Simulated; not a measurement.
# Nb: from a guess to a relaxed structure, part 2 of 3

Where does this trial cell of Nb go when cell and atoms are let free?

DFT PBE, scalar-relativistic, plane waves, PAW.

### Step 3. Coarse relaxation

File input.yaml:

```yaml
crystal:
  lattice:
    - [-3.28, 3.28, 3.28]
    - [3.28, -3.28, 3.28]
    - [3.28, 3.28, -3.28]
  atoms:
    - { symbol: Nb, position: [0.5, 0.0, 0.5] }
    - { symbol: Nb, position: [0.5, 0.5, 0.0] }
    - { symbol: Nb, position: [0.0, 0.5, 0.5] }
basis:
  ecutwfc: 420
kpoints:
  mp_grid: { grid: [4, 4, 4] }
hamiltonian:
  xc: pbe
scf:
  occupations: { method: gaussian, width: 0.1 }
  lower_state_search: "off"
output:
  forces: true
  stress: true
  eigenvalues: true
relax:
  adjacent_minimum: "off"
  f_tol: 0.04
  max_steps: 70
  cell: { stress_tol: 0.4 }
```

Started as:

```sh
dft run input.yaml --threads 1 --pin off --max-ram 2560MiB --backend cpu --events-out ev --progress --plain --runs-dir out
```

What it wrote:

```text
Warning: RAYON_NUM_THREADS=1 ignored (pool sized by the plan → 1); use --threads N
Engine: dft, aarch64-unknown-linux-gnu
Pseudopotentials: kind: paw
Pseudopotential: Nb, paw, valence charge 13, recommended cutoff 420 eV (normal), Nb.paw
Functional definition: PBE
  parameter kappa = 0.804
  parameter beta = 0.06672455060314922
  exchange = pbe_x(kappa = kappa, mu = beta*pi^2/3)
  correlation = pbe_c(beta = beta)
Crystal: 3 atoms, lattice volume = 141.150 Å³
Basis set: ecut = 420 eV, 2779 PW (Γ), exchange–correlation on 80×80×80 points (8 copies of the dense FFT grid, shifted against one another)
Bands: 24, of which v1, the nominal top of the filled ones, is band 20 counted from 1 (19 counted from 0)
Symmetry: 48 space group operations
Space group: Im-3m (ITA 229), of the structure as read, at distance tolerance 5.2e-5 Å
k-points: 8 of 64
Non-local potential: Nb, projectors of the file, l = 0: 3, l = 1: 2, l = 2: 2, l = 3: 1
PAW form: soft (Blöchl's): semilocal exchange-correlation on the pseudo side does not see the compensation charge
PAW one-centre angular grid: Nb, 590 points (default); XC on 64 Gauss nodes
Initial density: superposition of atomic densities (neutral atoms: chi_scale 0, normalization atom), corrected by the library's trained network
Initial wavefunctions: pseudopotential atomic-orbital guess
Functional: x = pbe(κ = 0.804, μ = 0.2195149727645171), c = pbe(β = 0.06672455060314922)
SCF iter   1: F=—  HF=-13644.831802 eV  |F-HF|=—  |Δ(HF+E_count)|=         —  Δρ=6.91e-3  dr2=6.89e-2  ethr=1.77e-3  ⟨swp⟩=3.9  Hψ=766  notcnv=0
preconditioner: auto → Kerker (q_TF=auto, 2.202 Å⁻¹)  [metal: Δε(μ)=0.026 eV  Ē_g=1.368 eV  σ=0.100 eV  W_gap=0.15  n_scr=18 (ndim 8)  ℏωp=12.1 eV  f_vac=0.002  D(μ)=15.98/eV (n_scr^D=224)]
SCF iter   2: F=—  HF=-13644.829463 eV  |F-HF|=—  |Δ(HF+E_count)|=   2.34e-3  Δρ=3.95e-3  dr2=2.63e-2  ethr=1.77e-4  ⟨swp⟩=1.0  Hψ=256  notcnv=0
SCF iter   3: F=—  HF=-13644.829805 eV  |F-HF|=—  |Δ(HF+E_count)|=   3.42e-4  Δρ=1.04e-3  dr2=4.56e-3  ethr=6.74e-5  ⟨swp⟩=2.0  Hψ=209  notcnv=0
SCF iter   4: F=—  HF=-13644.829336 eV  |F-HF|=—  |Δ(HF+E_count)|=   4.69e-4  Δρ=5.20e-4  dr2=6.42e-4  ethr=1.17e-5  ⟨swp⟩=2.0  Hψ=212  notcnv=0
SCF iter   5: F=—  HF=-13644.829498 eV  |F-HF|=—  |Δ(HF+E_count)|=   1.61e-4  Δρ=1.50e-4  dr2=4.70e-5  ethr=1.65e-6  ⟨swp⟩=1.9  Hψ=226  notcnv=0
SCF iter   6: F=—  HF=-13644.829576 eV  |F-HF|=—  |Δ(HF+E_count)|=   7.88e-5  Δρ=3.73e-5  dr2=1.91e-6  ethr=1.20e-7  ⟨swp⟩=2.0  Hψ=252  notcnv=0
SCF iter   7: F=—  HF=-13644.829580 eV  |F-HF|=—  |Δ(HF+E_count)|=   4.02e-6  Δρ=1.08e-5  dr2=1.42e-7  ethr=4.91e-9  ⟨swp⟩=2.0  Hψ=254  notcnv=0
SCF iter   8: F=-13644.829581 eV  HF=-13644.829581 eV  |F-HF|=3.60e-9  |Δ(HF+E_count)|=   1.74e-7  Δρ=2.21e-6  dr2=6.36e-9  ethr=2.56e-10  ⟨swp⟩=4.4  Hψ=663  notcnv=0
SCF 1 converged in 8 iterations: F = -13644.829581 eV  dr2 = 6.36e-9
relax step   1: F+E_penalty+E_count = -13644.82958067 eV  Δ(F+E_penalty+E_count) = +0.000e0 eV  max|allowed force component| = 2.244e-29 eV/Å  Δτ_max = 0.0000 Å  P = -17.648 GPa  Ω = 141.150 Å³  (8 SCF iters, dr2 threshold 1.00e-7 eV, accepted)
Crystal: 3 atoms, lattice volume = 121.497 Å³
Basis set: ecut = 420 eV, 2347 PW (Γ), exchange–correlation on 80×80×80 points (8 copies of the dense FFT grid, shifted against one another)
Initial density: handed on by an earlier stage of this run
Initial wavefunctions: those handed on with the density
iter 1 solved again at ethr=2.18e-4 eV; its pass at ethr=3.10e-3 eV (dr2=8.50e-2 eV) is discarded
SCF iter   1: F=—  HF=-13647.150669 eV  |F-HF|=—  |Δ(HF+E_count)|=         —  Δρ=6.67e-3  dr2=8.70e-2  ethr=2.18e-4  ⟨swp⟩=1.0  Hψ=1116  notcnv=0
preconditioner: auto → Kerker (q_TF=auto, 2.258 Å⁻¹)  [metal: Δε(μ)=0.030 eV  Ē_g=1.708 eV  σ=0.100 eV  W_gap=0.17  n_scr=18 (ndim 8)  ℏωp=13.0 eV  f_vac=0.000  D(μ)=12.59/eV (n_scr^D=176)]
SCF iter   2: F=—  HF=-13647.135615 eV  |F-HF|=—  |Δ(HF+E_count)|=   1.51e-2  Δρ=3.75e-3  dr2=2.61e-2  ethr=2.18e-4  ⟨swp⟩=1.5  Hψ=205  notcnv=0
SCF iter   3: F=—  HF=-13647.132005 eV  |F-HF|=—  |Δ(HF+E_count)|=   3.61e-3  Δρ=8.05e-4  dr2=8.18e-4  ethr=6.69e-5  ⟨swp⟩=2.0  Hψ=247  notcnv=0
SCF iter   4: F=—  HF=-13647.132305 eV  |F-HF|=—  |Δ(HF+E_count)|=   3.00e-4  Δρ=2.19e-4  dr2=6.64e-5  ethr=2.10e-6  ⟨swp⟩=2.8  Hψ=358  notcnv=0
SCF iter   5: F=—  HF=-13647.132328 eV  |F-HF|=—  |Δ(HF+E_count)|=   2.31e-5  Δρ=7.40e-5  dr2=7.03e-6  ethr=1.70e-7  ⟨swp⟩=2.0  Hψ=246  notcnv=0
SCF iter   6: F=—  HF=-13647.132332 eV  |F-HF|=—  |Δ(HF+E_count)|=   4.31e-6  Δρ=2.02e-5  dr2=7.27e-7  ethr=1.80e-8  ⟨swp⟩=2.0  Hψ=250  notcnv=0
SCF iter   7: F=-13647.132333 eV  HF=-13647.132333 eV  |F-HF|=9.86e-10  |Δ(HF+E_count)|=   1.54e-7  Δρ=5.36e-6  dr2=6.85e-8  ethr=7.69e-10  ⟨swp⟩=5.4  Hψ=690  notcnv=0
SCF 2 converged in 7 iterations: F = -13647.132333 eV  dr2 = 6.85e-8
relax step   2: F+E_penalty+E_count = -13647.13233250 eV  Δ(F+E_penalty+E_count) = -2.303e0 eV  max|allowed force component| = 2.116e-29 eV/Å  Δτ_max = 0.0000 Å  P = -19.814 GPa  Ω = 121.497 Å³  energy of the carried Pulay correction = +1.194e-3 eV  (7 SCF iters, dr2 threshold 3.00e-7 eV, accepted)
Crystal: 3 atoms, lattice volume = 103.758 Å³
Basis set: ecut = 420 eV, 1985 PW (Γ), exchange–correlation on 80×80×80 points (8 copies of the dense FFT grid, shifted against one another)
iter 1 solved again at ethr=1.19e-4 eV; its pass at ethr=3.10e-3 eV (dr2=4.64e-2 eV) is discarded
SCF iter   1: F=—  HF=-13649.411537 eV  |F-HF|=—  |Δ(HF+E_count)|=         —  Δρ=5.73e-3  dr2=4.77e-2  ethr=1.19e-4  ⟨swp⟩=1.0  Hψ=1091  notcnv=0
preconditioner: auto → Resta (q_TF=auto, 2.318 Å⁻¹)  ε∞=47.9  [insulator: Δε(μ)=0.188 eV  Ē_g=2.062 eV  σ=0.100 eV  W_gap=0.71  n_scr=18 (ndim 8)  ℏωp=14.1 eV  f_vac=0.000  D(μ)=6.52/eV (n_scr^D=78)  ε∞_Penn≈47.9]
SCF iter   2: F=—  HF=-13649.404680 eV  |F-HF|=—  |Δ(HF+E_count)|=   6.86e-3  Δρ=3.51e-3  dr2=1.66e-2  ethr=1.19e-4  ⟨swp⟩=1.1  Hψ=193  notcnv=0
SCF iter   3: F=—  HF=-13649.402860 eV  |F-HF|=—  |Δ(HF+E_count)|=   1.82e-3  Δρ=6.02e-4  dr2=3.35e-4  ethr=4.26e-5  ⟨swp⟩=2.0  Hψ=247  notcnv=0
SCF iter   4: F=—  HF=-13649.403012 eV  |F-HF|=—  |Δ(HF+E_count)|=   1.51e-4  Δρ=1.47e-4  dr2=2.70e-5  ethr=8.59e-7  ⟨swp⟩=3.0  Hψ=370  notcnv=0
SCF iter   5: F=—  HF=-13649.403015 eV  |F-HF|=—  |Δ(HF+E_count)|=   3.65e-6  Δρ=4.59e-5  dr2=2.14e-6  ethr=6.92e-8  ⟨swp⟩=2.0  Hψ=249  notcnv=0
SCF iter   6: F=-13649.403016 eV  HF=-13649.403016 eV  |F-HF|=1.41e-8  |Δ(HF+E_count)|=   4.95e-7  Δρ=1.29e-5  dr2=2.43e-7  ethr=7.69e-10  ⟨swp⟩=5.6  Hψ=839  notcnv=0
SCF 3 converged in 6 iterations: F = -13649.403016 eV  dr2 = 2.43e-7
relax step   3: F+E_penalty+E_count = -13649.40301569 eV  Δ(F+E_penalty+E_count) = -2.271e0 eV  max|allowed force component| = 1.978e-29 eV/Å  Δτ_max = 0.0000 Å  P = -20.919 GPa  Ω = 103.758 Å³  energy of the carried Pulay correction = +2.436e-3 eV  (6 SCF iters, dr2 threshold 3.00e-7 eV, accepted)
Crystal: 3 atoms, lattice volume = 87.836 Å³
Basis set: ecut = 420 eV, 1721 PW (Γ), exchange–correlation on 80×80×80 points (8 copies of the dense FFT grid, shifted against one another)
iter 1 solved again at ethr=5.87e-5 eV; its pass at ethr=3.10e-3 eV (dr2=2.29e-2 eV) is discarded
SCF iter   1: F=—  HF=-13651.429956 eV  |F-HF|=—  |Δ(HF+E_count)|=         —  Δρ=5.70e-3  dr2=2.40e-2  ethr=5.87e-5  ⟨swp⟩=1.5  Hψ=1041  notcnv=0
preconditioner: auto → Resta (q_TF=auto, 2.383 Å⁻¹)  ε∞=38.6  [insulator: Δε(μ)=0.233 eV  Ē_g=2.502 eV  σ=0.100 eV  W_gap=0.70  n_scr=18 (ndim 8)  ℏωp=15.3 eV  f_vac=0.000  D(μ)=4.58/eV (n_scr^D=42)  ε∞_Penn≈38.6]
SCF iter   2: F=—  HF=-13651.429290 eV  |F-HF|=—  |Δ(HF+E_count)|=   6.66e-4  Δρ=3.61e-3  dr2=9.53e-3  ethr=5.87e-5  ⟨swp⟩=1.0  Hψ=192  notcnv=0
SCF iter   3: F=—  HF=-13651.429523 eV  |F-HF|=—  |Δ(HF+E_count)|=   2.33e-4  Δρ=3.63e-4  dr2=8.49e-5  ethr=2.44e-5  ⟨swp⟩=2.0  Hψ=241  notcnv=0
SCF iter   4: F=—  HF=-13651.429588 eV  |F-HF|=—  |Δ(HF+E_count)|=   6.52e-5  Δρ=9.15e-5  dr2=8.68e-6  ethr=2.18e-7  ⟨swp⟩=2.4  Hψ=314  notcnv=0
SCF iter   5: F=—  HF=-13651.429589 eV  |F-HF|=—  |Δ(HF+E_count)|=   8.68e-7  Δρ=2.74e-5  dr2=7.95e-7  ethr=2.23e-8  ⟨swp⟩=2.4  Hψ=310  notcnv=0
SCF iter   6: F=-13651.429589 eV  HF=-13651.429589 eV  |F-HF|=4.37e-9  |Δ(HF+E_count)|=   1.47e-8  Δρ=9.30e-6  dr2=1.17e-7  ethr=7.69e-10  ⟨swp⟩=5.4  Hψ=716  notcnv=0
SCF 4 converged in 6 iterations: F = -13651.429589 eV  dr2 = 1.17e-7
relax step   4: F+E_penalty+E_count = -13651.42958905 eV  Δ(F+E_penalty+E_count) = -2.027e0 eV  max|allowed force component| = 1.895e-29 eV/Å  Δτ_max = 0.0000 Å  P = -19.106 GPa  Ω = 87.836 Å³  energy of the carried Pulay correction = +3.716e-3 eV  (6 SCF iters, dr2 threshold 3.00e-7 eV, accepted)
Crystal: 3 atoms, lattice volume = 73.632 Å³
Basis set: ecut = 420 eV, 1433 PW (Γ), exchange–correlation on 80×80×80 points (8 copies of the dense FFT grid, shifted against one another)
iter 1 solved again at ethr=3.76e-5 eV; its pass at ethr=3.10e-3 eV (dr2=1.47e-2 eV) is discarded
SCF iter   1: F=—  HF=-13652.846827 eV  |F-HF|=—  |Δ(HF+E_count)|=         —  Δρ=5.61e-3  dr2=1.48e-2  ethr=3.76e-5  ⟨swp⟩=2.1  Hψ=1156  notcnv=0
preconditioner: auto → Kerker (q_TF=auto, 2.454 Å⁻¹)  [metal: Δε(μ)=0.095 eV  Ē_g=3.055 eV  σ=0.100 eV  W_gap=0.41  n_scr=18 (ndim 8)  ℏωp=16.8 eV  f_vac=0.000  D(μ)=5.55/eV (n_scr^D=54)]
SCF iter   2: F=—  HF=-13652.848191 eV  |F-HF|=—  |Δ(HF+E_count)|=   1.36e-3  Δρ=3.50e-3  dr2=5.90e-3  ethr=3.76e-5  ⟨swp⟩=1.0  Hψ=192  notcnv=0
SCF iter   3: F=—  HF=-13652.848939 eV  |F-HF|=—  |Δ(HF+E_count)|=   7.49e-4  Δρ=3.21e-4  dr2=7.74e-5  ethr=1.51e-5  ⟨swp⟩=2.4  Hψ=295  notcnv=0
SCF iter   4: F=—  HF=-13652.848952 eV  |F-HF|=—  |Δ(HF+E_count)|=   1.30e-5  Δρ=7.14e-5  dr2=6.17e-6  ethr=1.98e-7  ⟨swp⟩=2.4  Hψ=287  notcnv=0
SCF iter   5: F=—  HF=-13652.848952 eV  |F-HF|=—  |Δ(HF+E_count)|=   5.28e-7  Δρ=2.49e-5  dr2=7.40e-7  ethr=1.58e-8  ⟨swp⟩=1.6  Hψ=206  notcnv=0
SCF iter   6: F=-13652.848952 eV  HF=-13652.848952 eV  |F-HF|=3.53e-9  |Δ(HF+E_count)|=   1.64e-8  Δρ=6.62e-6  dr2=4.79e-8  ethr=7.69e-10  ⟨swp⟩=4.4  Hψ=622  notcnv=0
SCF 5 converged in 6 iterations: F = -13652.848952 eV  dr2 = 4.79e-8
relax step   5: F+E_penalty+E_count = -13652.84895192 eV  Δ(F+E_penalty+E_count) = -1.419e0 eV  max|allowed force component| = 9.138e-29 eV/Å  Δτ_max = 0.0000 Å  P = -11.513 GPa  Ω = 73.632 Å³  energy of the carried Pulay correction = +5.013e-3 eV  (6 SCF iters, dr2 threshold 3.00e-7 eV, accepted)
Crystal: 3 atoms, lattice volume = 62.063 Å³
Basis set: ecut = 420 eV, 1205 PW (Γ), exchange–correlation on 80×80×80 points (8 copies of the dense FFT grid, shifted against one another)
iter 1 solved again at ethr=3.42e-5 eV; its pass at ethr=3.10e-3 eV (dr2=1.33e-2 eV) is discarded
SCF iter   1: F=—  HF=-13653.189930 eV  |F-HF|=—  |Δ(HF+E_count)|=         —  Δρ=5.08e-3  dr2=1.28e-2  ethr=3.42e-5  ⟨swp⟩=2.0  Hψ=1157  notcnv=0
preconditioner: auto → Resta (q_TF=auto, 2.525 Å⁻¹)  ε∞=25.3  [insulator: Δε(μ)=0.160 eV  Ē_g=3.702 eV  σ=0.100 eV  W_gap=0.56  n_scr=18 (ndim 8)  ℏωp=18.3 eV  f_vac=0.000  D(μ)=4.53/eV (n_scr^D=54)  ε∞_Penn≈25.3]
SCF iter   2: F=—  HF=-13653.190898 eV  |F-HF|=—  |Δ(HF+E_count)|=   9.68e-4  Δρ=3.04e-3  dr2=4.91e-3  ethr=3.29e-5  ⟨swp⟩=1.1  Hψ=193  notcnv=0
SCF iter   3: F=—  HF=-13653.190788 eV  |F-HF|=—  |Δ(HF+E_count)|=   1.10e-4  Δρ=3.96e-4  dr2=1.56e-4  ethr=1.26e-5  ⟨swp⟩=2.0  Hψ=246  notcnv=0
SCF iter   4: F=—  HF=-13653.190762 eV  |F-HF|=—  |Δ(HF+E_count)|=   2.56e-5  Δρ=9.20e-5  dr2=6.97e-6  ethr=4.01e-7  ⟨swp⟩=2.1  Hψ=258  notcnv=0
SCF iter   5: F=—  HF=-13653.190762 eV  |F-HF|=—  |Δ(HF+E_count)|=   1.50e-7  Δρ=2.51e-5  dr2=5.36e-7  ethr=1.79e-8  ⟨swp⟩=1.6  Hψ=240  notcnv=0
SCF iter   6: F=-13653.190762 eV  HF=-13653.190762 eV  |F-HF|=6.72e-9  |Δ(HF+E_count)|=   1.17e-9  Δρ=4.93e-6  dr2=1.01e-8  ethr=7.69e-10  ⟨swp⟩=5.2  Hψ=699  notcnv=0
SCF 6 converged in 6 iterations: F = -13653.190762 eV  dr2 = 1.01e-8
relax step   6: F+E_penalty+E_count = -13653.19076213 eV  Δ(F+E_penalty+E_count) = -3.418e-1 eV  max|allowed force component| = 8.351e-29 eV/Å  Δτ_max = 0.0000 Å  P = +4.665 GPa  Ω = 62.063 Å³  energy of the carried Pulay correction = +6.194e-3 eV  (6 SCF iters, dr2 threshold 3.00e-7 eV, accepted)
Crystal: 3 atoms, lattice volume = 64.481 Å³
Basis set: ecut = 420 eV, 1253 PW (Γ), exchange–correlation on 80×80×80 points (8 copies of the dense FFT grid, shifted against one another)
iter 1 solved again at ethr=4.24e-6 eV; its pass at ethr=3.10e-3 eV (dr2=1.66e-3 eV) is discarded
SCF iter   1: F=—  HF=-13653.222835 eV  |F-HF|=—  |Δ(HF+E_count)|=         —  Δρ=1.52e-3  dr2=1.52e-3  ethr=4.24e-6  ⟨swp⟩=2.2  Hψ=1077  notcnv=0
preconditioner: auto → Resta (q_TF=auto, 2.509 Å⁻¹)  ε∞=26.4  [insulator: Δε(μ)=0.197 eV  Ē_g=3.552 eV  σ=0.100 eV  W_gap=0.63  n_scr=18 (ndim 8)  ℏωp=17.9 eV  f_vac=0.000  D(μ)=4.93/eV (n_scr^D=54)  ε∞_Penn≈26.4]
SCF iter   2: F=—  HF=-13653.222766 eV  |F-HF|=—  |Δ(HF+E_count)|=   6.88e-5  Δρ=9.03e-4  dr2=5.65e-4  ethr=3.90e-6  ⟨swp⟩=1.4  Hψ=195  notcnv=0
SCF iter   3: F=—  HF=-13653.222674 eV  |F-HF|=—  |Δ(HF+E_count)|=   9.22e-5  Δρ=1.23e-4  dr2=1.75e-5  ethr=1.45e-6  ⟨swp⟩=2.0  Hψ=246  notcnv=0
SCF iter   4: F=—  HF=-13653.222665 eV  |F-HF|=—  |Δ(HF+E_count)|=   8.86e-6  Δρ=3.33e-5  dr2=9.32e-7  ethr=4.50e-8  ⟨swp⟩=2.2  Hψ=258  notcnv=0
iter 5 did not close the SCF: its close was put off for the readings that it lacked (scf_convergence_deferred on its scf_iter line)
SCF iter   5: F=-13653.222665 eV  HF=-13653.222665 eV  |F-HF|=1.18e-8  |Δ(HF+E_count)|=   5.48e-8  Δρ=8.03e-6  dr2=6.38e-8  ethr=2.39e-9  ⟨swp⟩=2.1  Hψ=304  notcnv=0
SCF iter   6: F=-13653.222665 eV  HF=-13653.222665 eV  |F-HF|=9.09e-10  |Δ(HF+E_count)|=   2.67e-9  Δρ=1.60e-6  dr2=1.09e-9  ethr=1.64e-10  ⟨swp⟩=1.9  Hψ=587  notcnv=0
SCF 7 converged in 6 iterations: F = -13653.222665 eV  dr2 = 1.09e-9
relax step   7: F+E_penalty+E_count = -13653.22266499 eV  Δ(F+E_penalty+E_count) = -3.190e-2 eV  max|allowed force component| = 1.861e-29 eV/Å  Δτ_max = 0.0000 Å  P = -0.209 GPa  Ω = 64.481 Å³  energy of the carried Pulay correction = +5.938e-3 eV  (6 SCF iters, dr2 threshold 3.00e-7 eV, accepted)
Basis set: ecut = 420 eV, 1253 PW (Γ), exchange–correlation on 60×60×60 points (8 copies of the dense FFT grid, shifted against one another)
Initial wavefunctions: pseudopotential atomic-orbital guess (no wavefunctions were taken with the density)
iter 1 solved again at ethr=2.14e-8 eV; its pass at ethr=3.10e-3 eV (dr2=8.35e-6 eV) is discarded
SCF iter   1: F=—  HF=-13653.220773 eV  |F-HF|=—  |Δ(HF+E_count)|=         —  Δρ=3.35e-4  dr2=8.08e-6  ethr=2.14e-8  ⟨swp⟩=3.6  Hψ=1380  notcnv=0
preconditioner: auto → Resta (q_TF=auto, 2.509 Å⁻¹)  ε∞=26.5  [insulator: Δε(μ)=0.201 eV  Ē_g=3.550 eV  σ=0.100 eV  W_gap=0.63  n_scr=18 (ndim 8)  ℏωp=17.9 eV  f_vac=0.000  D(μ)=4.94/eV (n_scr^D=54)  ε∞_Penn≈26.5]
SCF iter   2: F=—  HF=-13653.220779 eV  |F-HF|=—  |Δ(HF+E_count)|=   6.14e-6  Δρ=1.75e-4  dr2=2.13e-6  ethr=2.07e-8  ⟨swp⟩=1.0  Hψ=192  notcnv=0
SCF iter   3: F=—  HF=-13653.220786 eV  |F-HF|=—  |Δ(HF+E_count)|=   6.76e-6  Δρ=6.89e-6  dr2=5.98e-9  ethr=5.46e-9  ⟨swp⟩=2.0  Hψ=336  notcnv=0
iter 4 did not close the SCF: its close was put off for the readings that it lacked (scf_convergence_deferred on its scf_iter line)
SCF iter   4: F=-13653.220786 eV  HF=-13653.220786 eV  |F-HF|=3.64e-11  |Δ(HF+E_count)|=   1.11e-8  Δρ=1.15e-6  dr2=4.61e-10  ethr=1.53e-11  ⟨swp⟩=2.0  Hψ=257  notcnv=0
iter 5 did not close the SCF: its close was put off for the readings that it lacked (scf_convergence_deferred on its scf_iter line)
SCF iter   5: F=-13653.220786 eV  HF=-13653.220786 eV  |F-HF|=5.46e-12  |Δ(HF+E_count)|=  8.73e-11  Δρ=2.03e-7  dr2=2.71e-11  ethr=1.18e-12  ⟨swp⟩=2.0  Hψ=337  notcnv=0
SCF iter   6: F=-13653.220786 eV  HF=-13653.220786 eV  |F-HF|=1.82e-12  |Δ(HF+E_count)|=  3.64e-12  Δρ=5.45e-8  dr2=2.61e-12  ethr=1.00e-12  ⟨swp⟩=2.0  Hψ=556  notcnv=0
SCF 8 converged in 6 iterations: F = -13653.220786 eV  dr2 = 2.61e-12
relax step   8: F+E_penalty+E_count = -13653.22078558 eV  Δ(F+E_penalty+E_count) = +1.879e-3 eV  max|allowed force component| = 1.828e-29 eV/Å  Δτ_max = 0.0000 Å  P = -0.220 GPa  Ω = 64.481 Å³  stress off target by 2.20e-1 GPa  SCF on the basis re-selected at this cell (its energy is not comparable with the rows above)  (6 SCF iters)
basis re-selected at this cell: Δ(F+E_penalty+E_count) = +1.879e-3 eV, ΔP = -0.012 GPa vs the last step (what re-selecting the basis moved, of the pressure what is left beyond the Pulay correction that the steps carried, after the strain that the cell walked since its last selection, with what the two solves' SCF thresholds leave and, on support functions, any second-order correction that the steps lacked; it is no measure of the basis error at this ecutwfc). The dense FFT grid was sized anew with the basis: this SCF ran on 30×30×30 points, the steps before it on 40×40×40, so part of this shift can come from that change (see relax.cell in the input reference). This SCF's stress stands 2.20e-1 GPa from its target on what of the cell is left free (relax.cell.stress_tol is 4.00e-1 GPa) and its largest allowed force component is 1.83e-29 eV/Å (relax.f_tol is 4.00e-2 eV/Å): within both
SCF converged after 6 iterations
Free energy (F): -13653.220786 eV
Harris-Foulkes:  -13653.220786 eV  (|F-HF|=1.82e-12)
Internal energy: -13653.196076 eV  (E = F + TS)
E sigma→0 (E₀):  -13653.208431 eV
Entropy (-TS):   -0.024709 eV (-8.236 meV/atom)
Fermi energy:    14.949998 eV
--- Per-component energies (eV) ---
  E_band       = -344.127662
  E_kinetic    = 1186.587793
  E_local      = -2764.411967  (includes V_loc(G=0)·N_el)
  E_nonlocal   = 367.341409
  E_hartree    = 914.318435
  E_xc         = -524.588360
  E_vxc        = -636.279683  (∫ρ·V_xc dr)
  E_paw        = -9222.691780  (= ΣΔE_a)
  E_vpaw       = -326.002172  (= ΣTr[D̂ρ^β])
  E_aug_tail   = 0.000022  (compensation charges beyond the density's cutoff)
  E_ewald      = -3609.751628
  E_smearing   = -0.024709  (= −TS)
  E_closure    = -0.000000  (closes the sum)
  Σ components = -13653.220786   (vs F -13653.220786, Δ=0.00e0)
--- Forces (eV/Å), atoms counted from 1 ---
  atom   1  Nb     0.00000000     0.00000000     0.00000000
  atom   2  Nb     0.00000000     0.00000000     0.00000000
  atom   3  Nb    -0.00000000    -0.00000000     0.00000000
  max |Σ_I F_I| component: 4.85e-29 eV/Å
--- Stress (GPa, compression-positive) ---
       -0.220049       0.000000       0.000000
       -0.000000      -0.220049       0.000000
       -0.000000       0.000000      -0.220049
  P = ⅓ Tr σ = -0.2200 GPa (-2.200 kbar)
--- Band table (eV; the first three rows and the last of 8) ---
  k-point 0: bands = ["-40.4266", "-39.8321", "-39.8321", "-17.4119", "-17.4119", "-17.4119", "-16.1240", "-16.1240", "-16.1240", "-14.9713", "-14.9713", "-14.9713", "9.2379", "10.5122", "10.5122", "10.5122", "11.5340", "11.5340", "13.3458", "17.6196", "17.6196", "17.6196", "18.4217", "18.4217"]
  k-point 1: bands = ["-40.3516", "-39.9105", "-39.8364", "-17.4200", "-17.1019", "-17.0871", "-16.1656", "-16.1168", "-16.1060", "-15.3666", "-15.3482", "-14.9821", "10.1660", "10.9240", "11.3139", "11.3257", "11.8982", "12.5504", "13.7969", "15.9486", "16.3955", "16.5521", "17.4104", "17.5012"]
  k-point 2: bands = ["-40.2274", "-40.0381", "-39.8406", "-17.4281", "-16.4166", "-16.3362", "-16.2860", "-16.2756", "-16.1096", "-16.0560", "-15.9625", "-14.9930", "11.3032", "11.4667", "12.3731", "12.5177", "13.3328", "13.8049", "14.7620", "15.0399", "15.1872", "15.3665", "15.5075", "15.8091"]
  k-point 7: bands = ["-40.2179", "-40.2179", "-39.6529", "-17.4948", "-17.4948", "-17.4948", "-16.0504", "-16.0504", "-16.0504", "-14.9870", "-14.9870", "-14.9870", "11.6782", "11.8874", "11.8874", "12.2506", "12.2506", "12.2506", "12.3788", "15.9257", "15.9257", "15.9257", "16.7185", "16.7185"]
--- Relaxed structure (7 steps of the walk, 7 accepted, 1 SCFs on fresh bases) ---
  F+E_penalty+E_count = -13653.22078558 eV   max|allowed force component| = 1.828e-29 eV/Å   (the final SCF, on the basis selected at the relaxed cell)
  cell:  # Å, volume = 64.4809 Å³
    - [-2.5261384191789227, 2.5261384191789227, 2.5261384191789227]
    - [2.5261384191789227, -2.5261384191789227, 2.5261384191789227]
    - [2.5261384191789227, 2.5261384191789227, -2.5261384191789227]
  atoms:
    - { symbol: Nb, position: [0.5, 6.638374324428323e-34, 0.5] }
    - { symbol: Nb, position: [0.5, 0.5, -5.3224122568191285e-34] }
    - { symbol: Nb, position: [-1.0106626960981912e-34, 0.5, 0.5] }
```

Run time: 13 s. Hardware: 1 thread of Arm Neoverse V1, shared host; peak memory 0.35 GiB.

Step by step:

| step | E - E(step 1) (eV/cell) | largest force component (eV/Å) | pressure (GPa) | volume (Å³) |
| --- | --- | --- | --- | --- |
| 1 | 0.0000 | 0.0000 | -17.65 | 141.15 |
| 2 | -2.3028 | 0.0000 | -19.81 | 121.50 |
| 3 | -4.5734 | 0.0000 | -20.92 | 103.76 |
| 4 | -6.6000 | 0.0000 | -19.11 | 87.84 |
| 5 | -8.0194 | 0.0000 | -11.51 | 73.63 |
| 6 | -8.3612 | 0.0000 | 4.67 | 62.06 |
| 7 | -8.3931 | 0.0000 | -0.21 | 64.48 |
| 8 | -8.3912 | 0.0000 | -0.22 | 64.48 |

Step 1 is the start. Step 8 repeats the geometry before it on a plane-wave basis chosen anew for that cell, so its energy need not be comparable with the rows above.

Lengths and angles in the start's conventional setting:

|  | before | after | change |
| --- | --- | --- | --- |
| a (Å) | 6.560 | 5.052 | -23.0 % |
| b (Å) | 6.560 | 5.052 | -23.0 % |
| c (Å) | 6.560 | 5.052 | -23.0 % |
| volume (Å³/atom) | 47.05 | 21.49 | -54.3 % |
| shortest distance (Å) | 3.280 | 2.526 | -23.0 % |
| space group (0.01 Å) | Im-3m | Im-3m | same |

Forces and stress were held to the start's 48 operations: a distortion of lower symmetry was not tested.

(Part 2 of 3 ends here.)
